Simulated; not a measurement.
**CH2AlFO: single points with varied inputs**

Aim: run CH2AlFO under a spread of inputs, and see what each costs and gives.

Computed with an electronic-structure code, Gaussian basis. Level: the settings change from run to run.

## (1) The geometry

An earlier PBE0-D4 in a triple-zeta def2 set relaxation fixed the geometry.

6 atoms, charge 0, spin multiplicity 1.

Atoms are counted from 1 here; the program's logs count them from 0.

Bond lengths: F1–C2 1.372 Å, C2–O3 1.422 Å, C2–Al4 1.898 Å, C2–H5 1.091 Å, O3–Al4 1.723 Å, Al4–H6 1.568 Å. Angles: F1–C2–O3 111.6°, F1–C2–Al4 121.0°, F1–C2–H5 107.3°, O3–C2–Al4 60.5°, O3–C2–H5 113.2°, Al4–C2–H5 130.3°, C2–O3–Al4 73.6°, C2–Al4–O3 45.9°, C2–Al4–H6 176.4°, O3–Al4–H6 136.9°.

## (2) PBE/x2c-TZVPPall

This run has unrestricted orbitals, density fitting with cc-pVTZ-jkfit, D4 dispersion, high accuracy.

in.yaml reads:

```yaml
crystal:
  periodic: [false, false, false]
  atoms:
    - {symbol: F, position_ang: [0.791734, -0.939645, 1.414545]}
    - {symbol: C, position_ang: [0.724761, -0.236132, 0.238809]}
    - {symbol: O, position_ang: [-0.160074, -0.851260, -0.689279]}
    - {symbol: Al, position_ang: [-0.867168, 0.663071, -0.271690]}
    - {symbol: H, position_ang: [1.743403, -0.137028, -0.139451]}
    - {symbol: H, position_ang: [-2.190657, 1.436994, -0.599034]}
basis:
  gaussian: {orbitals: x2c-TZVPPall, fitting: {mean_field: cc-pVTZ-jkfit}}
magnetization: {spin_polarized: true, initial_magnetization: 0}
hamiltonian: {xc: {name: PBE}, dispersion: d4}
accuracy: high
```

Launch:

```sh
$ dft run in.yaml --threads 2 --pin off --events-out ev --progress --plain --max-ram 4352MiB
```

Log:

```text
Functional definition: PBE
  name "PBE"
  cite "Perdew, Burke & Ernzerhof, Phys. Rev. Lett. 77, 3865 (1996) doi:10.1103/PhysRevLett.77.3865"
  parent pbe
  parameter kappa = 0.804
  parameter beta = 0.06672455060314922
  exchange = pbe_x(kappa = kappa, mu = beta*pi^2/3)
  correlation = pbe_c(beta = beta)
418 factors; integrals over basis functions are off by at most 8.3e-1 eV
mean field evaluation 1: about -12428.9786 eV, gradient 4.8e1 eV
mean field evaluation 2: about -12287.2276 eV, gradient 1.5e2 eV
mean field evaluation 4: about -12436.9705 eV, gradient 2.2e1 eV
mean field evaluation 8: about -12438.7001 eV, gradient 2.3e-1 eV
mean field evaluation 16: about -12438.7014 eV, gradient 1.1e-5 eV
mean field -12438.70141257 eV, -457.1138456575 hartree, gradient 4.1e-8 eV, S^2 0.000000; 0 other end points of the search recorded, 0 dependent functions left out
reference -12438.70141614 eV, -457.1138457887 hartree; 19, 19 occupied and 144, 144 virtual orbitals, 418 factors
Total energy: -12438.79149249 eV, -457.1171560332 hartree
Relativity: scalar
```

It took 6 s on 2 threads of Arm Neoverse V1, shared host.

⟨S²⟩ 0.000.

## (3) B2GP-PLYP/aug-cc-pVDZ

Set apart from the defaults: atoms shaken by 0.03 Å.

in.yaml reads:

```yaml
crystal:
  periodic: [false, false, false]
  atoms:
    - {symbol: F, position_ang: [0.800053, -0.943140, 1.441541]}
    - {symbol: C, position_ang: [0.746589, -0.272027, 0.236136]}
    - {symbol: O, position_ang: [-0.122205, -0.795929, -0.649204]}
    - {symbol: Al, position_ang: [-0.867211, 0.614636, -0.244834]}
    - {symbol: H, position_ang: [1.734681, -0.117935, -0.120220]}
    - {symbol: H, position_ang: [-2.144566, 1.419195, -0.561930]}
basis:
  gaussian: {orbitals: aug-cc-pVDZ}
hamiltonian: {xc: {name: B2GP-PLYP}}
```

Same command.

Log:

```text
Functional definition: B2GP-PLYP
  name "B2GP-PLYP"
  cite "Karton, Tarnopolsky, Lamère, Schatz & Martin, J. Phys. Chem. A 112, 12868 (2008) doi:10.1021/jp801805p"
  cite "Becke, Phys. Rev. A 38, 3098 (1988) doi:10.1103/PhysRevA.38.3098"
  cite "Lee, Yang & Parr, Phys. Rev. B 37, 785 (1988) doi:10.1103/PhysRevB.37.785"
  parameter a = 0.65
  parameter c = 0.36
  exchange = (1 - a)*b88_x + a*exact_x
  correlation = (1 - c)*lyp_c + c*(mp2_os + mp2_ss)
1107 factors; integrals over basis functions are off by at most 6.3e-4 eV
mean field evaluation 1: about -12407.6838 eV, gradient 4.9e1 eV
mean field evaluation 2: about -12407.7334 eV, gradient 4.8e1 eV
mean field evaluation 4: about -12412.6219 eV, gradient 5.0e0 eV
mean field evaluation 8: about -12412.6822 eV, gradient 3.8e-1 eV
mean field evaluation 16: about -12412.6828 eV, gradient 1.2e-4 eV
mean field -12412.68278268 eV, -456.1576786449 hartree, gradient 4.9e-6 eV, S^2 0.000000; 0 other end points of the search recorded, 0 dependent functions left out
8 core orbitals not correlated: weight in the atoms' cores, before any rotation towards them, 1.000 or more for the frozen orbitals, at most 0.000 for the correlated occupied ones
reference -12412.68290910 eV, -456.1576832908 hartree; 11, 11 occupied and 95, 95 virtual orbitals, 1107 factors
second order -18.91164817 eV of doubles, -0.00000000 eV of singles
Total energy: -12419.49110244 eV, -456.4078797813 hartree
```

Wall time 3.5 s (2 threads of Arm Neoverse V1, shared host).

## (4) CAM-B3LYP/cc-pVDZ

This run has unrestricted orbitals, D3(BJ) with three-body dispersion.

in.yaml reads:

```yaml
crystal:
  periodic: [false, false, false]
  atoms:
    - {symbol: F, position_ang: [0.791734, -0.939645, 1.414545]}
    - {symbol: C, position_ang: [0.724761, -0.236132, 0.238809]}
    - {symbol: O, position_ang: [-0.160074, -0.851260, -0.689279]}
    - {symbol: Al, position_ang: [-0.867168, 0.663071, -0.271690]}
    - {symbol: H, position_ang: [1.743403, -0.137028, -0.139451]}
    - {symbol: H, position_ang: [-2.190657, 1.436994, -0.599034]}
basis:
  gaussian: {orbitals: cc-pVDZ}
magnetization: {spin_polarized: true, initial_magnetization: 0}
hamiltonian: {xc: {name: CAM-B3LYP}, dispersion: d3bjatm}
```

Launched as before.

Log:

```text
Functional definition: CAM-B3LYP
  name "CAM-B3LYP"
  cite "Yanai, Tew & Handy, Chem. Phys. Lett. 393, 51 (2004) doi:10.1016/j.cplett.2004.06.011"
  cite "Iikura, Tsuneda, Yanai & Hirao, J. Chem. Phys. 115, 3540 (2001) doi:10.1063/1.1383587"
  cite "Becke, Phys. Rev. A 38, 3098 (1988) doi:10.1103/PhysRevA.38.3098"
  cite "Lee, Yang & Parr, Phys. Rev. B 37, 785 (1988) doi:10.1103/PhysRevB.37.785"
  cite "Vosko, Wilk & Nusair, Can. J. Phys. 58, 1200 (1980) doi:10.1139/p80-159"
  parameter alpha = 0.19
  parameter beta = 0.46
  parameter omega = 0.33/bohr
  parameter ac = 0.81
  # Exact exchange under (alpha + beta erf(omega r))/r, Becke's under what is left of 1/r.
  exchange = (1 - alpha - beta)*b88_x + beta*b88_x_sr(omega) + alpha*exact_x + beta*exact_x_lr(omega)
  correlation = (1 - ac)*vwn5_c + ac*lyp_c
654 factors; integrals over basis functions are off by at most 9.2e-4 eV
223 factors; integrals over basis functions are off by at most 1.4e-5 eV
mean field evaluation 1: about -12422.0502 eV, gradient 3.6e1 eV
mean field evaluation 2: about -12408.0215 eV, gradient 6.9e1 eV
mean field evaluation 4: about -12427.2383 eV, gradient 4.1e0 eV
mean field evaluation 8: about -12427.4036 eV, gradient 8.2e-2 eV
mean field evaluation 16: about -12427.4036 eV, gradient 3.6e-5 eV
mean field -12427.40364710 eV, -456.6986604340 hartree, gradient 3.7e-5 eV, S^2 0.000000; 0 other end points of the search recorded, 0 dependent functions left out
reference -12427.40375478 eV, -456.6986643915 hartree; 19, 19 occupied and 51, 51 virtual orbitals, 654 factors
Total energy: -12427.46794671 eV, -456.7010234011 hartree
```

Run time: 2 s. Hardware: 2 threads of Arm Neoverse V1, shared host.

⟨S²⟩ 0.000.

## (5) RPBE/def2-SVP

Options: coordinates scaled by 0.92, finite nuclei, D3(BJ) with three-body dispersion.

in.yaml reads:

```yaml
crystal:
  periodic: [false, false, false]
  atoms:
    - {symbol: F, position_ang: [0.728395, -0.864473, 1.301382]}
    - {symbol: C, position_ang: [0.666780, -0.217241, 0.219704]}
    - {symbol: O, position_ang: [-0.147268, -0.783159, -0.634137]}
    - {symbol: Al, position_ang: [-0.797794, 0.610025, -0.249955]}
    - {symbol: H, position_ang: [1.603931, -0.126066, -0.128295]}
    - {symbol: H, position_ang: [-2.015405, 1.322034, -0.551112]}
basis:
  gaussian: {orbitals: def2-SVP, nuclear_model: gaussian}
hamiltonian: {xc: {name: RPBE}, dispersion: d3bjatm}
output: {forces: true}
```

Launched as before.

Log:

```text
Functional definition: RPBE
  name "RPBE"
  cite "Hammer, Hansen & Nørskov, Phys. Rev. B 59, 7413 (1999) doi:10.1103/PhysRevB.59.7413"
  cite "Perdew, Burke & Ernzerhof, Phys. Rev. Lett. 77, 3865 (1996) doi:10.1103/PhysRevLett.77.3865"
  parameter kappa = 0.804
  parameter beta = 0.06672455060314922
  exchange = rpbe_x(kappa = kappa, mu = beta*pi^2/3)
  correlation = pbe_c(beta = beta)
758 factors; their error is unknown
mean field evaluation 1: about -12410.8811 eV, gradient 6.3e1 eV
mean field evaluation 2: about -12314.0098 eV, gradient 1.9e2 eV
mean field evaluation 4: about -12419.0701 eV, gradient 1.9e1 eV
mean field evaluation 8: about -12419.7571 eV, gradient 1.4e-1 eV
mean field evaluation 16: about -12419.7150 eV, gradient 9.3e-5 eV
mean field -12419.71498559 eV, -456.4161073353 hartree, gradient 2.1e-5 eV, S^2 0.000000; 0 other end points of the search recorded, 0 dependent functions left out
the calculation of the forces begins
reference -12419.71502020 eV, -456.4161086072 hartree; 19, 19 occupied and 51, 51 virtual orbitals, 758 factors
Total energy: -12420.32227803 eV, -456.4384249207 hartree
Atom 0 at     0.728395    -0.864473     1.301382 Å, force     0.506323    -3.363224     6.284613 eV/Å
Atom 1 at     0.666780    -0.217241     0.219704 Å, force     2.157781     2.458124     0.736385 eV/Å
Atom 2 at    -0.147268    -0.783159    -0.634137 Å, force    -1.233396    -7.184465    -5.285066 eV/Å
Atom 3 at    -0.797794     0.610025    -0.249955 Å, force    -3.690424     6.106559     0.682137 eV/Å
Atom 4 at     1.603931    -0.126066    -0.128295 Å, force     4.508347     0.797975    -1.845026 eV/Å
Atom 5 at    -2.015405     1.322034    -0.551112 Å, force    -2.248632     1.185032    -0.573043 eV/Å
Dipole moment:    -0.168649     0.361348    -0.090518 e Å
```

Wall time 1 s (2 threads of Arm Neoverse V1, shared host).

Largest force 9.004 eV/Å, dipole 1.96 D.

## (6) SVWN5/pcseg-2

Options: atoms shaken by 0.08 Å, high accuracy.

in.yaml reads:

```yaml
crystal:
  periodic: [false, false, false]
  atoms:
    - {symbol: F, position_ang: [0.921905, -0.988883, 1.408768]}
    - {symbol: C, position_ang: [0.642239, -0.228852, 0.302979]}
    - {symbol: O, position_ang: [-0.002382, -0.859892, -0.683481]}
    - {symbol: Al, position_ang: [-0.959663, 0.828377, -0.372983]}
    - {symbol: H, position_ang: [1.666825, -0.166791, -0.181736]}
    - {symbol: H, position_ang: [-2.140422, 1.387617, -0.758825]}
basis:
  gaussian: {orbitals: pcseg-2}
hamiltonian: {xc: {name: SVWN5}}
accuracy: high
```

Launched as before.

Log:

```text
Functional definition: SVWN5
  name "SVWN5"
  cite "Dirac, Proc. Camb. Phil. Soc. 26, 376 (1930) doi:10.1017/S0305004100016108"
  cite "Slater, Phys. Rev. 81, 385 (1951) doi:10.1103/PhysRev.81.385"
  cite "Vosko, Wilk & Nusair, Can. J. Phys. 58, 1200 (1980) doi:10.1139/p80-159"
  exchange = slater_x
  correlation = vwn5_c
2709 factors; integrals over basis functions are off by at most 4.2e-9 eV
mean field evaluation 1: about -12349.1790 eV, gradient 7.3e1 eV
mean field evaluation 2: about -12167.6156 eV, gradient 2.3e2 eV
mean field evaluation 4: about -12357.4343 eV, gradient 4.6e1 eV
mean field evaluation 8: about -12361.1572 eV, gradient 9.1e-1 eV
mean field evaluation 16: about -12361.1505 eV, gradient 2.7e-4 eV
mean field -12361.15050307 eV, -454.2639022989 hartree, gradient 3.1e-8 eV, S^2 0.000000; 0 other end points of the search recorded, 0 dependent functions left out
reference -12361.15050727 eV, -454.2639024533 hartree; 19, 19 occupied and 133, 133 virtual orbitals, 2709 factors
Total energy: -12361.15050727 eV, -454.2639024533 hartree
```

It took 6 s on 2 threads of Arm Neoverse V1, shared host; peak memory 0.48 GiB.

[end of part 1 of 2]
